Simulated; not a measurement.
# LuSi2: response to strain

Aim: deform LuSi2 (equal xx and yy strain of -2 %) and compute stress, forces and field gradients with LAPW, PAW and all-electron datasets made for the crystal.

Computed with an electronic-structure code (DFT PBEsol, scalar-relativistic, unless a step's input says otherwise).

## (1) The system as given

Symmetry: P6/mmm, No. 191, hexagonal system. Conventional cell: a = 3.750 Å, b = 3.750 Å, c = 4.050 Å, α = 90.00°, β = 90.00°, γ = 120.00°. Lu (site symmetry 6/mmm) is surrounded by 12 Si at 2.96 Å. Si (site symmetry -6m2) has 3 Si at 2.17 Å and 6 Lu at 2.96 Å as nearest neighbours.

Structure file:

```
Lu Si
1.0
     3.75000    0.00000    0.00000
    -1.87500    3.24760    0.00000
     0.00000    0.00000    4.05000
Lu Si
1 2
Direct
  0.00000 0.00000 0.00000
  0.33333 0.66667 0.50000
  0.66667 0.33333 0.50000
```

Atoms are numbered in the order of the input: Lu1, Si2, Si3.

## (2) After the deformation

Space group P6/mmm before, P6/mmm after.

## (3) All-electron LAPW

Contents of input.yaml:

```yaml
crystal:
  lattice:
    - [3.6750020097, 0.0, 0.0]
    - [-1.8375010048, 3.1826450993, 0.0]
    - [0.0, 0.0, 4.05]
  atoms:
    - { symbol: Lu, position: [0.0, 0.0, 0.0] }
    - { symbol: Si, position: [0.3333333333, 0.6666666667, 0.5] }
    - { symbol: Si, position: [0.6666666667, 0.3333333333, 0.5] }
kpoints:
  mp_grid: { grid: [13, 13, 10] }
  band_path:
    path:
      - [0.0, 0.0, 0.0]
      - [0.5, 0.0, 0.0]
      - [0.3333333333, 0.3333333333, 0.0]
      - [0.0, 0.0, 0.0]
      - [0.0, 0.0, 0.5]
      - [0.5, 0.0, 0.5]
      - [0.3333333333, 0.3333333333, 0.5]
      - [0.0, 0.0, 0.5]
      - [0.5, 0.0, 0.5]
    npoints: 5
scf:
  occupations: { method: fermi_dirac, width: 0.05 }
hamiltonian:
  xc: pbesol
  pseudopotentials: { kind: all_electron, lapw: { basis_error: 0.0005 } }
output:
  forces: true
  stress: true
  eigenvalues: true
```

Run with:

```bash
$ dft run input.yaml --threads 1 --pin off --max-ram 4096MiB --backend cpu --events-out ev --progress --plain --runs-dir out
```

The program printed:

```text
LAPW: plane waves up to 9.262 Å⁻¹, error target 5.0e-4 eV per atom; small_component_spin mean_spin; Si in spheres of 1.061 Å, 12 of its electrons in bands, Dirac shells []; Lu in spheres of 1.379 Å, 41 of its electrons in bands, Dirac shells []
Engine: dft
Pseudopotentials: kind: all_electron
Pseudopotential: Lu, LAPW, valence charge 41, Koelling and Harmon's equation, gaussian nucleus
Pseudopotential: Si, LAPW, valence charge 12, Koelling and Harmon's equation, gaussian nucleus
Functional definition: PBEsol
  exchange = pbesol_x
  correlation = pbesol_c
Crystal: 3 atoms, lattice volume = 47.370 Å³
Basis set: ecut = 326.85814396926736 eV, 647 PW (Γ), exchange–correlation at level 2
Bands: 39, of which v1, the nominal top of the filled ones, is band 33 counted from 1 (32 counted from 0)
Symmetry: 24 space group operations
Space group: P6/mmm (ITA 191), of the structure as read, at distance tolerance 3.6e-5 Å
k-points: 126 of 1690
Non-local potential: Lu, projectors of the file, none
Non-local potential: Si, projectors of the file, none
Initial density: superposition of atomic densities (chi_scale 0.1, normalization cell, long waves kept (reshape's long-wave potential 0.00 eV rms))
Initial wavefunctions: plane waves of lowest kinetic energy (no species holds an atomic orbital)
Functional: x = pbesol(κ = 0.804, μ = 0.12345679012345678), c = pbesol(β = 0.046)
iter 1 solved again at ethr=2.50e-3 eV; its pass at ethr=1.00e-1 eV (dr2=1.62e0 eV) is discarded
SCF iter   1: F=—  HF=-411879.297338 eV  |F-HF|=—  |Δ(HF+E_count)|=         —  Δρ=3.92e-2  dr2=1.63e0  ethr=2.50e-3  ⟨swp⟩=2.0  Hψ=30983  notcnv=0
preconditioner: auto → Kerker (q_TF=auto, 2.876 Å⁻¹)  [metal: Δε(μ)=0.005 eV  Ē_g=12.282 eV  σ=0.050 eV  W_gap=0.03  n_scr=20 (ndim 8)  ℏωp=30.0 eV  f_vac=0.000  D(μ)=1.48/eV (n_scr^D=8)]
SCF iter   2: F=—  HF=-411878.990123 eV  |F-HF|=—  |Δ(HF+E_count)|=   3.07e-1  Δρ=2.30e-2  dr2=5.48e-1  ethr=2.50e-3  ⟨swp⟩=2.1  Hψ=14497  notcnv=0
SCF iter   3: F=—  HF=-411878.862361 eV  |F-HF|=—  |Δ(HF+E_count)|=   1.28e-1  Δρ=1.99e-2  dr2=4.71e-1  ethr=8.43e-4  ⟨swp⟩=2.0  Hψ=14832  notcnv=0
SCF iter   4: F=—  HF=-411878.720660 eV  |F-HF|=—  |Δ(HF+E_count)|=   1.42e-1  Δρ=7.01e-3  dr2=6.77e-2  ethr=7.25e-4  ⟨swp⟩=2.1  Hψ=13871  notcnv=0
iter 5 solved again at ethr=1.48e-6 eV; its pass at ethr=1.04e-4 eV (dr2=9.60e-4 eV) is discarded
SCF iter   5: F=—  HF=-411878.705872 eV  |F-HF|=—  |Δ(HF+E_count)|=         —  Δρ=1.41e-3  dr2=9.61e-4  ethr=1.48e-6  ⟨swp⟩=2.0  Hψ=24988  notcnv=0
the basis was enlarged: its passes take 334.2 KiB over the memory plan, 1 of 1 planned eigensolver slots
SCF iter   6: F=—  HF=-411878.705428 eV  |F-HF|=—  |Δ(HF+E_count)|=   4.44e-4  Δρ=6.65e-4  dr2=3.23e-4  ethr=1.48e-6  ⟨swp⟩=2.0  Hψ=14084  notcnv=0
SCF iter   7: F=—  HF=-411878.705406 eV  |F-HF|=—  |Δ(HF+E_count)|=   2.19e-5  Δρ=1.64e-4  dr2=1.74e-5  ethr=4.97e-7  ⟨swp⟩=2.0  Hψ=14084  notcnv=0
SCF iter   8: F=—  HF=-411878.705396 eV  |F-HF|=—  |Δ(HF+E_count)|=   1.02e-5  Δρ=5.25e-5  dr2=1.59e-6  ethr=2.67e-8  ⟨swp⟩=2.0  Hψ=14084  notcnv=0
SCF iter   9: F=—  HF=-411878.705396 eV  |F-HF|=—  |Δ(HF+E_count)|=   1.90e-7  Δρ=1.67e-5  dr2=1.79e-7  ethr=2.44e-9  ⟨swp⟩=2.0  Hψ=14084  notcnv=0
SCF iter  10: F=-411878.705396 eV  HF=-411878.705396 eV  |F-HF|=2.14e-8  |Δ(HF+E_count)|=   1.19e-7  Δρ=4.63e-6  dr2=1.36e-8  ethr=2.76e-10  ⟨swp⟩=2.0  Hψ=14085  notcnv=0
SCF 1 converged in 10 iterations: F = -411878.705396 eV  dr2 = 1.36e-8
NSCF: frozen V_eff on 41 k-points
SCF converged after 10 iterations
Free energy (F): -411878.705396 eV
Harris-Foulkes:  -411878.705396 eV  (|F-HF|=2.14e-8)
Internal energy: -411878.691128 eV  (E = F + TS)
E sigma→0 (E₀):  -411878.698262 eV
Entropy (-TS):   -0.014267 eV (-4.756 meV/atom)
Fermi energy:    17.342029 eV
--- Per-component energies (eV) ---
  E_band       = -4884.519997
  E_kinetic    = 455151.529153
  E_xc         = -9201.804055
  E_electrostatic = -857828.416226  (all electrons and nuclei)
  E_smearing   = -0.014267  (= −TS)
  E_closure    = 0.000000  (closes the sum)
  E_atoms      = -411861.637139  (free atoms, spherical and without spin; not in F)
  Σ components = -411878.705396   (vs F -411878.705396, Δ=0.00e0)
  Basis errors (estimates in eV, not in F): energy 1.9e-4 per atom: plane waves 1.8e-4 (1.0e-4 summed), levels above the bands 1.2e-39, relativity 1.7e-8, radial functions 1.1e-5, core shells 1.8e-7; eigenvalues (radial functions only) 1.6e-6; not estimated: angular momenta, meshes, grids; target (lapw.basis_error) 5.0e-4; muffin-tin radii Si 1.061 Å, Lu 1.379 Å
--- Forces (eV/Å), atoms counted from 1 ---
  atom   1  Lu    -0.00000000    -0.00000000     0.00000000
  atom   2  Si     0.00000000    -0.00000000     0.00000000
  atom   3  Si    -0.00000000     0.00000000     0.00000000
  max |Σ_I F_I| component: 1.16e-17 eV/Å
--- Stress (GPa, compression-positive) ---
       33.182388      -0.000000       0.000000
       -0.000000      33.182388       0.000000
        0.000000       0.000000      -2.521661
  P = ⅓ Tr σ = 21.2810 GPa (212.810 kbar)
--- Band table (eV; the first three rows and the last of 126) ---
  k-point 0: bands = ["-335.3950", "-335.3834", "-335.3834", "-169.5804", "-169.5804", "-169.5797", "-169.5712", "-169.5712", "-116.5558", "-116.5310", "-72.8527", "-72.8527", "-72.7921", "-72.7831", "-72.7831", "-72.7781", "-38.8849", "-9.6942", "-9.5206", "-9.5206", "3.3824", "12.1229", "12.1919", "12.2184", "12.2184", "12.2258", "12.2258", "12.3021", "13.7494", "13.8264", "13.8264", "14.6203", "18.4208", "18.5610", "18.5610", "20.2157", "20.2157", "21.0790", "21.0790"]
  k-point 1: bands = ["-335.3950", "-335.3834", "-335.3834", "-169.5804", "-169.5804", "-169.5797", "-169.5712", "-169.5712", "-116.5558", "-116.5310", "-72.8527", "-72.8527", "-72.7922", "-72.7831", "-72.7831", "-72.7781", "-38.8847", "-9.7048", "-9.5199", "-9.5199", "3.4685", "12.0674", "12.1931", "12.2161", "12.2161", "12.2220", "12.2220", "12.3021", "12.9173", "13.8957", "13.8957", "15.5041", "18.0788", "18.0788", "18.4893", "20.6499", "20.6499", "20.8885", "20.8885"]
  k-point 2: bands = ["-335.3950", "-335.3834", "-335.3834", "-169.5804", "-169.5804", "-169.5797", "-169.5712", "-169.5712", "-116.5558", "-116.5310", "-72.8527", "-72.8527", "-72.7922", "-72.7831", "-72.7831", "-72.7781", "-38.8844", "-9.7322", "-9.5181", "-9.5181", "3.7085", "11.5139", "12.1929", "12.1929", "12.1964", "12.2318", "12.2318", "12.3022", "12.3143", "14.0892", "14.0892", "16.6870", "17.3681", "17.3681", "18.6899", "19.7856", "19.7856", "22.1673", "22.1673"]
  k-point 125: bands = ["-335.3950", "-335.3834", "-335.3834", "-169.5804", "-169.5804", "-169.5797", "-169.5712", "-169.5712", "-116.5446", "-116.5422", "-72.8597", "-72.8219", "-72.8140", "-72.7858", "-72.7844", "-72.7762", "-38.8736", "-9.7256", "-9.6982", "-9.6621", "7.0346", "7.7578", "11.0550", "12.2329", "12.2393", "12.2433", "12.2521", "12.2620", "12.2627", "12.2815", "13.5694", "13.9185", "17.6499", "20.8418", "21.2628", "21.6035", "21.9186", "22.5127", "22.7477"]
```

Run time: 46 s. Hardware: 1 thread of Intel Xeon Platinum 8488C (Sapphire Rapids), shared host; peak memory 0.8 GiB.

Result: pressure 21.28 GPa; no gap.

## (4) Frozen-core PAW

Contents of input.yaml:

```yaml
crystal:
  lattice:
    - [3.6750020097, 0.0, 0.0]
    - [-1.8375010048, 3.1826450993, 0.0]
    - [0.0, 0.0, 4.05]
  atoms:
    - { symbol: Lu, position: [0.0, 0.0, 0.0] }
    - { symbol: Si, position: [0.3333333333, 0.6666666667, 0.5] }
    - { symbol: Si, position: [0.6666666667, 0.3333333333, 0.5] }
kpoints:
  mp_grid: { grid: [13, 13, 10] }
scf:
  occupations: { method: fermi_dirac, width: 0.05 }
hamiltonian:
  xc: pbesol
  pseudopotentials: { kind: paw }
output:
  forces: true
  stress: true
  eigenvalues: true
  efg: { contact_densities: true }
```

Run with:

```bash
$ dft run input.yaml --threads 1 --pin off --max-ram 4096MiB --backend cpu --events-out ev --progress --plain --runs-dir out
```

The program printed:

```text
Lu: output.efg is read without spin–orbit coupling, which moves field gradients at and beside such atoms by some per cent and up to a factor of two; PAW files take it under magnetization.noncollinear and magnetization.spin_orbit
[... 1 set-up line as earlier in the session ...]
Pseudopotentials: kind: paw
Pseudopotential: Lu, paw, valence charge 25, recommended cutoff 420 eV (normal)
Pseudopotential: Si, paw, valence charge 4, recommended cutoff 420 eV (normal)
[... 3 set-up lines as earlier in the session ...]
Crystal: 3 atoms, lattice volume = 47.370 Å³
Basis set: ecut = 420 eV, 901 PW (Γ), exchange–correlation on 50×50×60 points (8 copies of the dense FFT grid, shifted against one another)
Bands: 21, of which v1, the nominal top of the filled ones, is band 17 counted from 1 (16 counted from 0)
[... 2 set-up lines as earlier in the session ...]
k-points: 126 of 1690
Non-local potential: Lu, projectors of the file, l = 0: 3, l = 1: 2, l = 2: 2, l = 3: 3
Non-local potential: Si, projectors of the file, l = 0: 2, l = 1: 2, l = 2: 2
PAW form: soft (Blöchl's): semilocal exchange-correlation on the pseudo side does not see the compensation charge
PAW frozen core: Lu, regenerated for the run's functional, and the local potential with it (the file was generated under x = pbe(κ = 0.804, μ = 0.2195149727645171), c = pbe(β = 0.06672455060314922))
PAW frozen core: Si, regenerated for the run's functional, and the local potential with it (the file was generated under x = pbe(κ = 0.804, μ = 0.2195149727645171), c = pbe(β = 0.06672455060314922))
PAW one-centre angular grid: Lu, 590 points (default); XC on 64 Gauss nodes
PAW one-centre angular grid: Si, 110 points (default); XC on 64 Gauss nodes
Initial density: superposition of atomic densities (neutral atoms: chi_scale 0, normalization atom), corrected by the library's trained network
Initial wavefunctions: pseudopotential atomic-orbital guess
[... 1 set-up line as earlier in the session ...]
SCF iter   1: F=—  HF=-15855.111031 eV  |F-HF|=—  |Δ(HF+E_count)|=         —  Δρ=2.99e-3  dr2=8.10e-3  ethr=1.77e-3  ⟨swp⟩=7.3  Hψ=16362  notcnv=0
preconditioner: auto → Kerker (q_TF=auto, 2.569 Å⁻¹)  [metal: Δε(μ)=0.004 eV  Ē_g=12.211 eV  σ=0.050 eV  W_gap=0.02  n_scr=20 (ndim 8)  ℏωp=30.0 eV  f_vac=0.000  D(μ)=1.78/eV (n_scr^D=20)]
SCF iter   2: F=—  HF=-15855.108352 eV  |F-HF|=—  |Δ(HF+E_count)|=   2.68e-3  Δρ=1.77e-3  dr2=2.87e-3  ethr=2.46e-5  ⟨swp⟩=2.4  Hψ=6209  notcnv=0  defer=1
SCF iter   3: F=—  HF=-15855.108210 eV  |F-HF|=—  |Δ(HF+E_count)|=   1.42e-4  Δρ=9.32e-4  dr2=2.76e-4  ethr=8.71e-6  ⟨swp⟩=2.6  Hψ=5170  notcnv=0  defer=1
SCF iter   4: F=—  HF=-15855.107712 eV  |F-HF|=—  |Δ(HF+E_count)|=   4.98e-4  Δρ=2.61e-4  dr2=2.47e-5  ethr=8.37e-7  ⟨swp⟩=3.1  Hψ=5941  notcnv=0  defer=1
SCF iter   5: F=—  HF=-15855.107680 eV  |F-HF|=—  |Δ(HF+E_count)|=   3.20e-5  Δρ=1.32e-4  dr2=3.41e-6  ethr=7.50e-8  ⟨swp⟩=2.4  Hψ=4850  notcnv=0  defer=1
SCF iter   6: F=—  HF=-15855.107680 eV  |F-HF|=—  |Δ(HF+E_count)|=   7.69e-7  Δρ=1.87e-5  dr2=1.19e-7  ethr=1.03e-8  ⟨swp⟩=2.1  Hψ=4597  notcnv=0  defer=1
SCF iter   7: F=-15855.107680 eV  HF=-15855.107680 eV  |F-HF|=4.17e-8  |Δ(HF+E_count)|=   1.30e-7  Δρ=1.07e-5  dr2=3.16e-8  ethr=3.03e-10  ⟨swp⟩=9.2  Hψ=17418  notcnv=0
SCF 1 converged in 7 iterations: F = -15855.107680 eV  dr2 = 3.16e-8
SCF converged after 7 iterations
Free energy (F): -15855.107680 eV
Harris-Foulkes:  -15855.107680 eV  (|F-HF|=4.17e-8)
Internal energy: -15855.093409 eV  (E = F + TS)
E sigma→0 (E₀):  -15855.100545 eV
Entropy (-TS):   -0.014271 eV (-4.757 meV/atom)
Fermi energy:    15.517706 eV
--- Per-component energies (eV) ---
  E_band       = 103.422631
  E_kinetic    = 517.301220
  E_local      = -7170.195112  (includes V_loc(G=0)·N_el)
  E_nonlocal   = 634.554536
  E_hartree    = 3069.504109
  E_xc         = -333.992679
  E_vxc        = -361.749669  (∫ρ·V_xc dr)
  E_paw        = -8253.389758  (= ΣΔE_a)
  E_vpaw       = 344.490178  (= ΣTr[D̂ρ^β])
  E_aug_tail   = 0.000039  (compensation charges beyond the density's cutoff)
  E_ewald      = -4320.131052
  E_core_change = 1.255289  (= ΣΔE_core)
  E_smearing   = -0.014271  (= −TS)
  E_closure    = 0.000000  (closes the sum)
  Σ components = -15855.107680   (vs F -15855.107680, Δ=0.00e0)
--- Forces (eV/Å), atoms counted from 1 ---
  atom   1  Lu     0.00000000     0.00000000     0.00000000
  atom   2  Si    -0.00000000     0.00000000     0.00000000
  atom   3  Si     0.00000000    -0.00000000     0.00000000
  max |Σ_I F_I| component: 9.25e-18 eV/Å
--- Stress (GPa, compression-positive) ---
       33.333076       0.000000       0.000000
       -0.000000      33.333076       0.000000
        0.000000       0.000000      -2.517954
  P = ⅓ Tr σ = 21.3827 GPa (213.827 kbar)
--- PAW observables at the nuclei: V_zz in 10²¹ V/m², potentials from the cell's mean, atoms counted from 1 ---
  atom   1  Lu V_zz =    +0.830383   η = 0.0000   by run symmetry: allowed
            electrostatic potential = -13871.403553 V   contact ρ = 6955987.889814 e/Å³
  atom   2  Si V_zz =    +0.611693   η = 0.0000   by run symmetry: allowed
            electrostatic potential = -1368.322194 V   contact ρ = 12759.821226 e/Å³
  atom   3  Si V_zz =    +0.611693   η = 0.0000   by run symmetry: allowed
            electrostatic potential = -1368.322194 V   contact ρ = 12759.821226 e/Å³
--- Band table (eV; the first three rows and the last of 126) ---
  k-point 0: bands = ["-40.7024", "-11.5147", "-11.3399", "-11.3399", "1.5611", "10.3068", "10.3768", "10.4027", "10.4027", "10.4105", "10.4105", "10.4872", "11.9299", "12.0056", "12.0056", "12.7949", "16.6020", "16.7352", "16.7352", "18.3891", "18.3891"]
  k-point 1: bands = ["-40.7023", "-11.5252", "-11.3392", "-11.3392", "1.6472", "10.2507", "10.3781", "10.4008", "10.4008", "10.4064", "10.4064", "10.4872", "11.0970", "12.0749", "12.0749", "13.6798", "16.2528", "16.2528", "16.6705", "18.8258", "18.8258"]
  k-point 2: bands = ["-40.7020", "-11.5527", "-11.3374", "-11.3374", "1.8874", "9.6931", "10.3775", "10.3775", "10.3814", "10.4162", "10.4162", "10.4872", "10.4979", "12.2687", "12.2687", "14.8623", "15.5421", "15.5421", "16.8712", "17.9606", "17.9606"]
  k-point 125: bands = ["-40.6912", "-11.5461", "-11.5177", "-11.4816", "5.2150", "5.9384", "9.2345", "10.4178", "10.4238", "10.4278", "10.4366", "10.4465", "10.4474", "10.4665", "11.7473", "12.0962", "15.8221", "19.0186", "19.4357", "19.7793", "20.0942"]
```

Wall time 7.3 s (1 thread of Intel Xeon Platinum 8488C (Sapphire Rapids), shared host); peak memory 0.51 GiB.

Result: pressure 21.38 GPa; no gap; Vzz Lu1 0.83 (η = 0.00), Si2 0.61 (η = 0.00) (10²¹ V/m²).

[end of part 1 of 2]
